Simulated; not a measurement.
# C (Carbon) (001): surface energy and levels

Aim: for C (Carbon), compute energy, relaxation and work function or band edges of the (001) face.

A COD entry behind a cell of this session may itself be a prediction, so a difference from it is no test against experiment.

Program: an electronic-structure code. Level of theory: DFT PBEsol, scalar-relativistic, plane waves, PAW. These are calculated values, not measurements.

1 further run of the same task is left out (set aside as unsound or not needed).

### Step 1. The structure to begin with

The structure is hexagonal, space group P6_3/mmc (No. 194). Conventional cell: a = 2.499 Å, b = 2.499 Å, c = 4.161 Å, α = 90.00°, β = 90.00°, γ = 120.00°. C (site symmetry 3m) is surrounded by 4 C at 1.53 to 1.56 Å.

As a file:

```
C
1.0
     2.49881    0.00000    0.00000
    -1.24941    2.16404    0.00000
     0.00000    0.00000    4.16084
C
4
Cartesian
  0.0000 1.4427 0.2613
  1.2494 0.7213 2.3417
  0.0000 1.4427 1.8191
  1.2494 0.7213 3.8995
```

It is the result of an earlier relaxation at this level (volume 5.62 Å³/atom; gap on the mesh: 3.05 eV).

### Step 2. The bulk's band edges

Contents of input.yaml:

```yaml
crystal:
  lattice:
    - [2.4988149011, 0.0, 0.0]
    - [-1.2494074505, 2.1640371837, 0.0]
    - [0.0, 0.0, 4.1608356942]
  atoms:
    - { symbol: C, position: [0.3333333333, 0.6666666667, 0.0628016471] }
    - { symbol: C, position: [0.6666666667, 0.3333333333, 0.5628016471] }
    - { symbol: C, position: [0.3333333333, 0.6666666667, 0.4371983529] }
    - { symbol: C, position: [0.6666666667, 0.3333333333, 0.9371983529] }
basis:
  ecutwfc: 420
kpoints:
  mp_grid: { grid: [12, 12, 6] }
  band_path: { path: [VBM, CBM], npoints: 2 }
hamiltonian:
  xc: pbesol
scf:
  occupations: { method: gaussian, width: 0.02 }
output:
  forces: true
  stress: true
  eigenvalues: true
```

The run is started by

```console
$ dft run input.yaml --threads 1 --pin off --max-ram 2560MiB --backend cpu --events-out ev --progress --plain --runs-dir out
```

Output (excerpt; [...] marks lines left out):

```text
[...]
SCF converged after 6 iterations
Free energy (F): -986.576805 eV
[...]
E sigma→0 (E₀):  -986.576805 eV
Fermi energy:    15.267582 eV
[...]
--- Forces (eV/Å), atoms counted from 1 ---
  atom   1  C      0.00000000    -0.00000000     0.00015242
  atom   2  C     -0.00000000     0.00000000     0.00015242
  atom   3  C      0.00000000    -0.00000000    -0.00015242
  atom   4  C     -0.00000000     0.00000000    -0.00015242
[...]
--- Stress (GPa, compression-positive) ---
        0.004375      -0.000000       0.000000
       -0.000000       0.004375       0.000000
        0.000000       0.000000       0.012525
  P = ⅓ Tr σ = 0.0071 GPa (0.071 kbar)
--- Band table (eV; the first three rows and the last of 76) ---
  k-point 0: bands = ["-8.2154", "-2.5449", "-0.1533", "10.6119", "10.6119", "13.2322", "13.7406", "13.7406", "18.6670", "18.6670", "19.0440", "21.9404"]
[...]
```

Run time: 1.5 s. Hardware: 1 thread of Intel Xeon 6975P-C (Granite Rapids), shared host; peak memory 0.32 GiB.

It gives the reference energy and the valence top over the mean potential, needed to line up the bands later. Its energy with the smearing taken to zero: -246.6442 eV/atom.

### Step 3. Cutting the (001) slab

Planes are indexed in the bulk's conventional cell (P6_3/mmc (No. 194)), a = 2.499 Å, b = 2.499 Å, c = 4.161 Å, α = 90.00°, β = 90.00°, γ = 120.00°.

Cut from the relaxed bulk: a (001) slab, 13.0 Å thick as cut, with 15 Å of vacuum; its outer planes are C (top) and C (bottom).

The slab as cut. Layers, bottom to top:

```
plane  atoms per cell  height over the lowest (Å)
    1               C                        0.00
    2               C                        0.52
    3               C                        2.08
    4               C                        2.60
    5               C                        4.16
    6               C                        4.68
    7               C                        6.24
    8               C                        6.76
    9               C                        8.32
   10               C                        8.84
   11               C                       10.40
   12               C                       10.92
   13               C                       12.48
   14               C                       13.01
```

[end of part 1 of 3]
